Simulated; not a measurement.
# CdI2: a point defect seen from the nuclei (Br on an I site)

How do the nuclei near a point defect see it? The defect is Br on an I site in CdI2 (cell charge 0), first unrelaxed. The cell is a supercell built from a computed entry of the Materials Project. Planned: a single point, then a relaxation, then a check of method with width with accuracy.

Computed with an electronic-structure code (DFT, PBE, plane-wave PAW, default files, scalar-relativistic, as far as a step names no other, unless a step's input says otherwise).

## 1. Starting point

It takes space group P3m1 (No. 156, trigonal). The conventional cell has a = 8.577 Å, b = 8.577 Å, c = 21.847 Å, α = 90.00°, β = 90.00°, γ = 120.00°. Cd (site symmetry m) is surrounded by 5 I at 3.01 Å and 1 Br at 3.01 Å. Cd (site symmetry 3m) has 6 I at 3.01 Å as nearest neighbours. Around Cd (site symmetry m) lie 6 I at 3.01 Å. Cd (site symmetry m) has 6 I at 3.02 Å as nearest neighbours. Cd (site symmetry 3m) is surrounded by 6 I at 3.02 Å. Around I (site symmetry 3m) lie 3 Cd at 3.02 Å. Around I (site symmetry m) lie 3 Cd at 3.02 Å. Only part of the 18 independent sites is listed.

As a file:

```
Cd I Br
1.0
     8.57741    0.00000    0.00000
    -4.28870    7.42825    0.00000
     0.00000    0.00000   21.84685
Cd I Br
12 23 1
Direct
  0.33333 0.16667 0.33312
  0.33333 0.66667 0.33312
  0.83333 0.16667 0.33312
  0.83333 0.66667 0.33312
  0.16667 0.33333 0.66688
  0.16667 0.83333 0.66688
  0.66667 0.33333 0.66688
  0.66667 0.83333 0.66688
  0.00000 0.00000 0.00000
  0.00000 0.50000 0.00000
  0.50000 0.00000 0.00000
  0.50000 0.50000 0.00000
  0.16667 0.33333 0.07887
  0.16667 0.83333 0.07887
  0.66667 0.33333 0.07887
  0.66667 0.83333 0.07887
  0.16667 0.83333 0.41170
  0.66667 0.33333 0.41170
  0.66667 0.83333 0.41170
  0.33333 0.16667 0.92113
  0.33333 0.66667 0.92113
  0.83333 0.16667 0.92113
  0.83333 0.66667 0.92113
  0.33333 0.16667 0.58830
  0.33333 0.66667 0.58830
  0.83333 0.16667 0.58830
  0.83333 0.66667 0.58830
  0.00000 0.00000 0.25440
  0.00000 0.50000 0.25440
  0.50000 0.00000 0.25440
  0.50000 0.50000 0.25440
  0.00000 0.00000 0.74560
  0.00000 0.50000 0.74560
  0.50000 0.00000 0.74560
  0.50000 0.50000 0.74560
  0.16667 0.33333 0.41170
```

Atom 17 of the input is the impurity.

## 2. Single point at the given positions

input.yaml

```yaml
crystal:
  lattice:
    - [8.5774063515, 0.0, 0.0]
    - [-4.2887031757, 7.428251799, 0.0]
    - [0.0, 0.0, 21.84684629]
  atoms:
    - { symbol: Cd, position: [0.3333333333, 0.1666666667, 0.33312024] }
    - { symbol: Cd, position: [0.3333333333, 0.6666666667, 0.33312024] }
    - { symbol: Cd, position: [0.8333333333, 0.1666666667, 0.33312024] }
    - { symbol: Cd, position: [0.8333333333, 0.6666666667, 0.33312024] }
    - { symbol: Cd, position: [0.1666666667, 0.3333333333, 0.66687976] }
    - { symbol: Cd, position: [0.1666666667, 0.8333333333, 0.66687976] }
    - { symbol: Cd, position: [0.6666666667, 0.3333333333, 0.66687976] }
    - { symbol: Cd, position: [0.6666666667, 0.8333333333, 0.66687976] }
    - { symbol: Cd, position: [0.0, 0.0, 0.0] }
    - { symbol: Cd, position: [0.0, 0.5, 0.0] }
    - { symbol: Cd, position: [0.5, 0.0, 0.0] }
    - { symbol: Cd, position: [0.5, 0.5, 0.0] }
    - { symbol: I, position: [0.1666666667, 0.3333333333, 0.0788668] }
    - { symbol: I, position: [0.1666666667, 0.8333333333, 0.0788668] }
    - { symbol: I, position: [0.6666666667, 0.3333333333, 0.0788668] }
    - { symbol: I, position: [0.6666666667, 0.8333333333, 0.0788668] }
    - { symbol: Br, position: [0.1666666667, 0.3333333333, 0.41169574] }
    - { symbol: I, position: [0.1666666667, 0.8333333333, 0.41169574] }
    - { symbol: I, position: [0.6666666667, 0.3333333333, 0.41169574] }
    - { symbol: I, position: [0.6666666667, 0.8333333333, 0.41169574] }
    - { symbol: I, position: [0.3333333333, 0.1666666667, 0.9211332] }
    - { symbol: I, position: [0.3333333333, 0.6666666667, 0.9211332] }
    - { symbol: I, position: [0.8333333333, 0.1666666667, 0.9211332] }
    - { symbol: I, position: [0.8333333333, 0.6666666667, 0.9211332] }
    - { symbol: I, position: [0.3333333333, 0.1666666667, 0.58830426] }
    - { symbol: I, position: [0.3333333333, 0.6666666667, 0.58830426] }
    - { symbol: I, position: [0.8333333333, 0.1666666667, 0.58830426] }
    - { symbol: I, position: [0.8333333333, 0.6666666667, 0.58830426] }
    - { symbol: I, position: [0.0, 0.0, 0.25439532] }
    - { symbol: I, position: [0.0, 0.5, 0.25439532] }
    - { symbol: I, position: [0.5, 0.0, 0.25439532] }
    - { symbol: I, position: [0.5, 0.5, 0.25439532] }
    - { symbol: I, position: [0.0, 0.0, 0.74560468] }
    - { symbol: I, position: [0.0, 0.5, 0.74560468] }
    - { symbol: I, position: [0.5, 0.0, 0.74560468] }
    - { symbol: I, position: [0.5, 0.5, 0.74560468] }
kpoints:
  mp_grid: { grid: [3, 3, 1] }
scf:
  occupations: { method: fermi_dirac, width: 0.01 }
hamiltonian:
  xc: pbe
  pseudopotentials: { kind: paw }
output:
  forces: true
  stress: true
  populations: true
  efg:
    quadrupole_moments_barn: { I: -0.68822, Br: 0.2579 }
    contact_densities: true
```

On the command line:

```
dft run input.yaml --threads 4 --pin off --max-ram 8192MiB --backend cpu --events-out ev --progress --plain --runs-dir out
```

The program printed:

```text
Warning: RAYON_NUM_THREADS=4 ignored (pool sized by the plan → 4); use --threads N
Cd, I: output.efg is read without spin–orbit coupling, which moves field gradients at and beside such atoms by some per cent and up to a factor of two; PAW files take it under magnetization.noncollinear and magnetization.spin_orbit
Engine: dft, aarch64-unknown-linux-gnu
Pseudopotentials: kind: paw
Pseudopotential: Cd, paw, valence charge 20, recommended cutoff 420 eV (normal), Cd.paw
Pseudopotential: I, paw, valence charge 17, recommended cutoff 420 eV (normal), I.paw
Pseudopotential: Br, paw, valence charge 7, recommended cutoff 420 eV (normal), Br.paw
Functional definition: PBE
  parameter kappa = 0.804
  parameter beta = 0.06672455060314922
  exchange = pbe_x(kappa = kappa, mu = beta*pi^2/3)
  correlation = pbe_c(beta = beta)
Crystal: 36 atoms, lattice volume = 1391.975 Å³
Basis set: ecut = 420 eV, 27235 PW (Γ), exchange–correlation on 120×120×300 points (8 copies of the dense FFT grid, shifted against one another)
Bands: 383, of which v1, the nominal top of the filled ones, is band 319 counted from 1 (318 counted from 0)
Symmetry: 6 space group operations
Space group: P3m1 (ITA 156), of the structure as read, at distance tolerance 1.1e-4 Å
k-points: 3 of 9 (time reversal used)
Non-local potential: Cd, projectors of the file, l = 0: 3, l = 1: 2, l = 2: 2, l = 3: 1
Non-local potential: I, projectors of the file, l = 0: 2, l = 1: 2, l = 2: 2, l = 3: 2
Non-local potential: Br, projectors of the file, l = 0: 2, l = 1: 2, l = 2: 2
PAW form: soft (Blöchl's): semilocal exchange-correlation on the pseudo side does not see the compensation charge
PAW one-centre angular grid: Cd, 590 points (default); XC on 64 Gauss nodes
PAW one-centre angular grid: I, 590 points (default); XC on 64 Gauss nodes
PAW one-centre angular grid: Br, 110 points (default); XC on 64 Gauss nodes
Initial density: superposition of atomic densities (neutral atoms: chi_scale 0, normalization atom), corrected by the library's trained network
Initial wavefunctions: pseudopotential atomic-orbital guess
Functional: x = pbe(κ = 0.804, μ = 0.2195149727645171), c = pbe(β = 0.06672455060314922)
SCF iter   1: F=—  HF=-274655.066765 eV  |F-HF|=—  |Δ(HF+E_count)|=         —  Δρ=7.03e-4  dr2=1.85e-2  ethr=1.77e-3  ⟨swp⟩=7.7  Hψ=4710  notcnv=0  defer=43
preconditioner: auto → Resta (q_TF=auto, 2.396 Å⁻¹)  ε∞=3.5  [insulator: Δε(μ)=2.264 eV  Ē_g=11.221 eV  σ=0.010 eV  W_gap=1.00  n_scr=310 (ndim 8)  ℏωp=17.6 eV  f_vac=0.196  D(μ)=0.00/eV (n_scr^D=0)  ε∞_Penn≈3.5]
SCF iter   2: F=—  HF=-274655.069319 eV  |F-HF|=—  |Δ(HF+E_count)|=   2.55e-3  Δρ=4.25e-4  dr2=5.00e-3  ethr=2.91e-6  ⟨swp⟩=3.0  Hψ=2258  notcnv=0  defer=156
SCF iter   3: F=—  HF=-274655.069938 eV  |F-HF|=—  |Δ(HF+E_count)|=   6.18e-4  Δρ=1.63e-4  dr2=5.79e-4  ethr=7.83e-7  ⟨swp⟩=2.0  Hψ=1476  notcnv=0  defer=156
SCF iter   4: F=—  HF=-274655.070007 eV  |F-HF|=—  |Δ(HF+E_count)|=   6.89e-5  Δρ=6.03e-5  dr2=1.07e-4  ethr=9.08e-8  ⟨swp⟩=2.0  Hψ=1389  notcnv=0  defer=156
SCF iter   5: F=—  HF=-274655.069928 eV  |F-HF|=—  |Δ(HF+E_count)|=   7.85e-5  Δρ=2.45e-5  dr2=2.78e-5  ethr=1.67e-8  ⟨swp⟩=2.0  Hψ=1458  notcnv=0  defer=156
SCF iter   6: F=—  HF=-274655.069247 eV  |F-HF|=—  |Δ(HF+E_count)|=   6.81e-4  Δρ=8.15e-6  dr2=1.79e-6  ethr=4.36e-9  ⟨swp⟩=2.0  Hψ=1452  notcnv=0  defer=156
SCF iter   7: F=—  HF=-274655.069249 eV  |F-HF|=—  |Δ(HF+E_count)|=   1.77e-6  Δρ=3.06e-6  dr2=2.19e-7  ethr=2.80e-10  ⟨swp⟩=2.0  Hψ=1461  notcnv=0  defer=156
SCF iter   8: F=-274655.069249 eV  HF=-274655.069249 eV  |F-HF|=6.17e-9  |Δ(HF+E_count)|=   1.19e-7  Δρ=1.19e-6  dr2=2.92e-8  ethr=1.57e-11  ⟨swp⟩=15.0  Hψ=6755  notcnv=0
SCF 1 converged in 8 iterations: F = -274655.069249 eV  dr2 = 2.92e-8
SCF converged after 8 iterations
Free energy (F): -274655.069249 eV
Harris-Foulkes:  -274655.069249 eV  (|F-HF|=6.17e-9)
Internal energy: -274655.069249 eV  (E = F + TS)
E sigma→0 (E₀):  -274655.069249 eV
Fermi energy:    6.199799 eV
--- Per-component energies (eV) ---
  E_band       = -15411.472008
  E_kinetic    = 10519.010444
  E_local      = -107425.467764  (includes V_loc(G=0)·N_el)
  E_nonlocal   = -1606.551499
  E_hartree    = 52445.890854
  E_xc         = -5315.757714
  E_vxc        = -5700.083139  (∫ρ·V_xc dr)
  E_paw        = -162029.831195  (= ΣΔE_a)
  E_vpaw       = -16090.136312  (= ΣTr[D̂ρ^β])
  E_aug_tail   = 0.000084  (compensation charges beyond the density's cutoff)
  E_ewald      = -61242.362458
  E_smearing   = -0.000000  (= −TS)
  E_closure    = -0.000000  (closes the sum)
  Σ components = -274655.069249   (vs F -274655.069249, Δ=0.00e0)
--- Forces (eV/Å), atoms counted from 1 ---
  atom   1  Cd    -0.16019832     0.09249054     0.15940489
  atom   2  Cd    -0.00000000    -0.18498108     0.15940489
  atom   3  Cd     0.16019832     0.09249054     0.15940489
  atom   4  Cd     0.00000000    -0.00000000     0.03312589
  atom   5  Cd    -0.00000000     0.00000000    -0.00993981
  atom   6  Cd     0.00819891     0.00473364    -0.00451203
  atom   7  Cd    -0.00000000    -0.00946728    -0.00451203
  atom   8  Cd    -0.00819891     0.00473364    -0.00451203
  atom   9  Cd    -0.00000000    -0.00008598    -0.01315937
  atom  10  Cd    -0.00007446     0.00004299    -0.01315937
  atom  11  Cd    -0.00000000     0.00000000    -0.01385241
  atom  12  Cd     0.00007446     0.00004299    -0.01315937
  atom  13  I      0.00000000     0.00000000     0.03893084
  atom  14  I     -0.00044384    -0.00025625     0.04000471
  atom  15  I      0.00000000     0.00051250     0.04000471
  atom  16  I      0.00044384    -0.00025625     0.04000471
  atom  17  Br    -0.00000000     0.00000000    -0.61008119
  atom  18  I      0.00959799     0.00554140     0.02393720
  atom  19  I     -0.00000000    -0.01108280     0.02393720
  atom  20  I     -0.00959799     0.00554140     0.02393720
  atom  21  I      0.00048992    -0.00028286    -0.02614743
  atom  22  I      0.00000000     0.00056571    -0.02614743
  atom  23  I     -0.00048992    -0.00028286    -0.02614743
  atom  24  I     -0.00000000    -0.00000000    -0.02693249
  atom  25  I     -0.00372170     0.00214873    -0.05558800
  atom  26  I     -0.00000000    -0.00429745    -0.05558800
  atom  27  I      0.00372170     0.00214873    -0.05558800
  atom  28  I     -0.00000000     0.00000000    -0.05864363
  atom  29  I      0.00000000     0.08102079     0.03989245
  atom  30  I      0.07016606    -0.04051039     0.03989245
  atom  31  I     -0.00000000     0.00000000    -0.07523844
  atom  32  I     -0.07016606    -0.04051039     0.03989245
  atom  33  I     -0.00000000    -0.00125553     0.05649121
  atom  34  I     -0.00108732     0.00062776     0.05649121
  atom  35  I      0.00000000    -0.00000000     0.06163222
  atom  36  I      0.00108732     0.00062776     0.05649121
  max |Σ_I F_I| component: 2.82e-5 eV/Å
--- Stress (GPa, compression-positive) ---
        0.480920      -0.000000       0.000000
       -0.000000       0.480920      -0.000000
        0.000000      -0.000000       0.347007
  P = ⅓ Tr σ = 0.4363 GPa (4.363 kbar)
--- PAW observables at the nuclei: V_zz in 10²¹ V/m², potentials from the cell's mean, atoms counted from 1 ---
  atom   1  Cd V_zz =    +1.795921   η = 0.1001   by run symmetry: allowed
            electrostatic potential = -7702.541258 V   contact ρ = 1035887.730679 e/Å³
  atom   2  Cd V_zz =    +1.795921   η = 0.1001   by run symmetry: allowed
            electrostatic potential = -7702.541258 V   contact ρ = 1035887.730681 e/Å³
  atom   3  Cd V_zz =    +1.795921   η = 0.1001   by run symmetry: allowed
            electrostatic potential = -7702.541258 V   contact ρ = 1035887.730679 e/Å³
  atom   4  Cd V_zz =    +0.169524   η = 0.0000   by run symmetry: allowed
            electrostatic potential = -7702.522290 V   contact ρ = 1035889.658574 e/Å³
  atom   5  Cd V_zz =    +0.163182   η = 0.0000   by run symmetry: allowed
            electrostatic potential = -7702.625714 V   contact ρ = 1035889.625154 e/Å³
  atom   6  Cd V_zz =    +0.167523   η = 0.1997   by run symmetry: allowed
            electrostatic potential = -7702.625672 V   contact ρ = 1035889.633385 e/Å³
  atom   7  Cd V_zz =    +0.167523   η = 0.1997   by run symmetry: allowed
            electrostatic potential = -7702.625672 V   contact ρ = 1035889.633387 e/Å³
  atom   8  Cd V_zz =    +0.167523   η = 0.1997   by run symmetry: allowed
            electrostatic potential = -7702.625672 V   contact ρ = 1035889.633385 e/Å³
  atom   9  Cd V_zz =    +0.125575   η = 0.0158   by run symmetry: allowed
            electrostatic potential = -7702.559568 V   contact ρ = 1035889.640875 e/Å³
  atom  10  Cd V_zz =    +0.125575   η = 0.0158   by run symmetry: allowed
            electrostatic potential = -7702.559568 V   contact ρ = 1035889.640874 e/Å³
  atom  11  Cd V_zz =    +0.124294   η = 0.0000   by run symmetry: allowed
            electrostatic potential = -7702.558342 V   contact ρ = 1035889.626294 e/Å³
  atom  12  Cd V_zz =    +0.125575   η = 0.0158   by run symmetry: allowed
            electrostatic potential = -7702.559568 V   contact ρ = 1035889.640874 e/Å³
  atom  13  I  V_zz =    -6.001094   η = 0.0000   by run symmetry: allowed   C_q = +99.8647 MHz
            electrostatic potential = -8886.891079 V   contact ρ = 1603935.573432 e/Å³
  atom  14  I  V_zz =    -5.985488   η = 0.0021   by run symmetry: allowed   C_q = +99.6050 MHz
            electrostatic potential = -8886.890189 V   contact ρ = 1603935.564851 e/Å³
  atom  15  I  V_zz =    -5.985488   η = 0.0021   by run symmetry: allowed   C_q = +99.6050 MHz
            electrostatic potential = -8886.890189 V   contact ρ = 1603935.564845 e/Å³
  atom  16  I  V_zz =    -5.985488   η = 0.0021   by run symmetry: allowed   C_q = +99.6050 MHz
            electrostatic potential = -8886.890189 V   contact ρ = 1603935.564851 e/Å³
  atom  17  Br V_zz =    -2.773372   η = 0.0000   by run symmetry: allowed   C_q = -17.2947 MHz
            electrostatic potential = -4907.641281 V   contact ρ = 293245.541067 e/Å³
  atom  18  I  V_zz =    -7.276181   η = 0.3294   by run symmetry: allowed   C_q = +121.0836 MHz
            electrostatic potential = -8886.855319 V   contact ρ = 1603936.091350 e/Å³
  atom  19  I  V_zz =    -7.276181   η = 0.3294   by run symmetry: allowed   C_q = +121.0836 MHz
            electrostatic potential = -8886.855319 V   contact ρ = 1603936.091347 e/Å³
  atom  20  I  V_zz =    -7.276181   η = 0.3294   by run symmetry: allowed   C_q = +121.0836 MHz
            electrostatic potential = -8886.855319 V   contact ρ = 1603936.091350 e/Å³
  atom  21  I  V_zz =    -5.998043   η = 0.0012   by run symmetry: allowed   C_q = +99.8139 MHz
            electrostatic potential = -8886.901412 V   contact ρ = 1603935.823085 e/Å³
  atom  22  I  V_zz =    -5.998043   η = 0.0012   by run symmetry: allowed   C_q = +99.8139 MHz
            electrostatic potential = -8886.901412 V   contact ρ = 1603935.823106 e/Å³
  atom  23  I  V_zz =    -5.998043   η = 0.0012   by run symmetry: allowed   C_q = +99.8139 MHz
            electrostatic potential = -8886.901412 V   contact ρ = 1603935.823085 e/Å³
  atom  24  I  V_zz =    -6.011596   η = 0.0000   by run symmetry: allowed   C_q = +100.0395 MHz
            electrostatic potential = -8886.902125 V   contact ρ = 1603935.816103 e/Å³
  atom  25  I  V_zz =    -6.365171   η = 0.0298   by run symmetry: allowed   C_q = +105.9234 MHz
            electrostatic potential = -8886.967415 V   contact ρ = 1603935.633280 e/Å³
  atom  26  I  V_zz =    -6.365171   η = 0.0298   by run symmetry: allowed   C_q = +105.9234 MHz
            electrostatic potential = -8886.967415 V   contact ρ = 1603935.633282 e/Å³
  atom  27  I  V_zz =    -6.365171   η = 0.0298   by run symmetry: allowed   C_q = +105.9234 MHz
            electrostatic potential = -8886.967415 V   contact ρ = 1603935.633280 e/Å³
  atom  28  I  V_zz =    -6.105786   η = 0.0000   by run symmetry: allowed   C_q = +101.6069 MHz
            electrostatic potential = -8886.954863 V   contact ρ = 1603935.471856 e/Å³
  atom  29  I  V_zz =    -5.723098   η = 0.4541   by run symmetry: allowed   C_q = +95.2386 MHz
            electrostatic potential = -8886.821880 V   contact ρ = 1603936.039047 e/Å³
  atom  30  I  V_zz =    -5.723098   η = 0.4541   by run symmetry: allowed   C_q = +95.2386 MHz
            electrostatic potential = -8886.821880 V   contact ρ = 1603936.039065 e/Å³
  atom  31  I  V_zz =    -6.271164   η = 0.0000   by run symmetry: allowed   C_q = +104.3590 MHz
            electrostatic potential = -8886.892012 V   contact ρ = 1603935.472084 e/Å³
  atom  32  I  V_zz =    -5.723098   η = 0.4541   by run symmetry: allowed   C_q = +95.2386 MHz
            electrostatic potential = -8886.821880 V   contact ρ = 1603936.039065 e/Å³
  atom  33  I  V_zz =    -6.040791   η = 0.0124   by run symmetry: allowed   C_q = +100.5253 MHz
            electrostatic potential = -8886.958105 V   contact ρ = 1603935.559359 e/Å³
  atom  34  I  V_zz =    -6.040791   η = 0.0124   by run symmetry: allowed   C_q = +100.5253 MHz
            electrostatic potential = -8886.958105 V   contact ρ = 1603935.559345 e/Å³
  atom  35  I  V_zz =    -6.137966   η = 0.0000   by run symmetry: allowed   C_q = +102.1424 MHz
            electrostatic potential = -8886.963059 V   contact ρ = 1603935.517215 e/Å³
  atom  36  I  V_zz =    -6.040791   η = 0.0124   by run symmetry: allowed   C_q = +100.5253 MHz
            electrostatic potential = -8886.958105 V   contact ρ = 1603935.559345 e/Å³
--- Band table (eV) ---
[... 3 lines left out ...]
--- Löwdin populations: 36 sites ---
  site symbol       q [e]
     0     Cd     18.8187
     1     Cd     18.8187
     2     Cd     18.8187
     3     Cd     18.8225
     4     Cd     18.8223
     5     Cd     18.8227
     6     Cd     18.8227
     7     Cd     18.8227
     8     Cd     18.8236
     9     Cd     18.8236
    10     Cd     18.8234
    11     Cd     18.8236
    12      I     17.4724
    13      I     17.4725
    14      I     17.4725
    15      I     17.4725
    16     Br      7.5854
    17      I     17.4539
    18      I     17.4539
    19      I     17.4539
    20      I     17.4688
    21      I     17.4688
    22      I     17.4688
    23      I     17.4689
    24      I     17.4684
    25      I     17.4684
    26      I     17.4684
    27      I     17.4722
    28      I     17.4618
    29      I     17.4618
    30      I     17.4789
    31      I     17.4618
    32      I     17.4728
    33      I     17.4728
    34      I     17.4734
    35      I     17.4728
  spilling = 0.004375 (of n_electrons = 638.000000)
```

It took 98 s on 4 threads of Arm Neoverse V1, shared host; peak memory 5.8 GiB.

At the end: gap on the mesh 2.25 eV, largest force 0.610 eV/Å, pressure 0.4 GPa.

Like atoms gathered into sites: 11 of 18, those nearest the defect, the farthest of each element and the two largest gradients.

```
site       atoms  distance from the defect (Å)  V_zz (10²¹ V/m²)     η     C_Q (MHz)
  Br          17                          0.00             -2.77  0.00  -17.3 (⁸¹Br)
 Cd1     1, 2, 3                          3.01              1.80  0.10             –
 I29  29, 30, 32                          4.24             -5.72  0.45   95.2 (¹²⁷I)
 I18  18, 19, 20                          4.29             -7.28  0.33    121 (¹²⁷I)
 I25  25, 26, 27                          4.58             -6.37  0.03    106 (¹²⁷I)
 Cd4           4                          5.24              0.17  0.00             –
 Cd5           5                          5.57              0.16  0.00             –
 I31          31                          6.03             -6.27  0.00    104 (¹²⁷I)
 I28          28                          6.28             -6.11  0.00    102 (¹²⁷I)
Cd11          11                         10.27              0.12  0.00             –
 I24          24                         11.81             -6.01  0.00    100 (¹²⁷I)
```

C_Q = eQV_zz/h, which is 24.18 MHz for Q = 1 b and V_zz = 10²¹ V/m²; η = (V_xx − V_yy)/V_zz. Nuclear quadrupole moments: year-2017 set (Pyykkö). A dash under C_Q marks elements without a common quadrupolar isotope.

Direction of the V_zz axis (Cartesian unit vector):

```
site  atom     x      y      z
 Cd1     1  0.68  -0.39  -0.62
 Cd4     4  0.00   0.00   1.00
 Cd5     5  0.00   0.00   1.00
 Cd6     6  0.10   0.06   0.99
 Cd9     9  0.00   0.00   1.00
Cd11    11  0.00   0.00   1.00
 I13    13  0.00   0.00   1.00
 I14    14  0.00   0.00   1.00
  Br    17  0.00   0.00   1.00
 I18    18  0.01   0.01   1.00
```

(Part 1 of 3 ends here.)
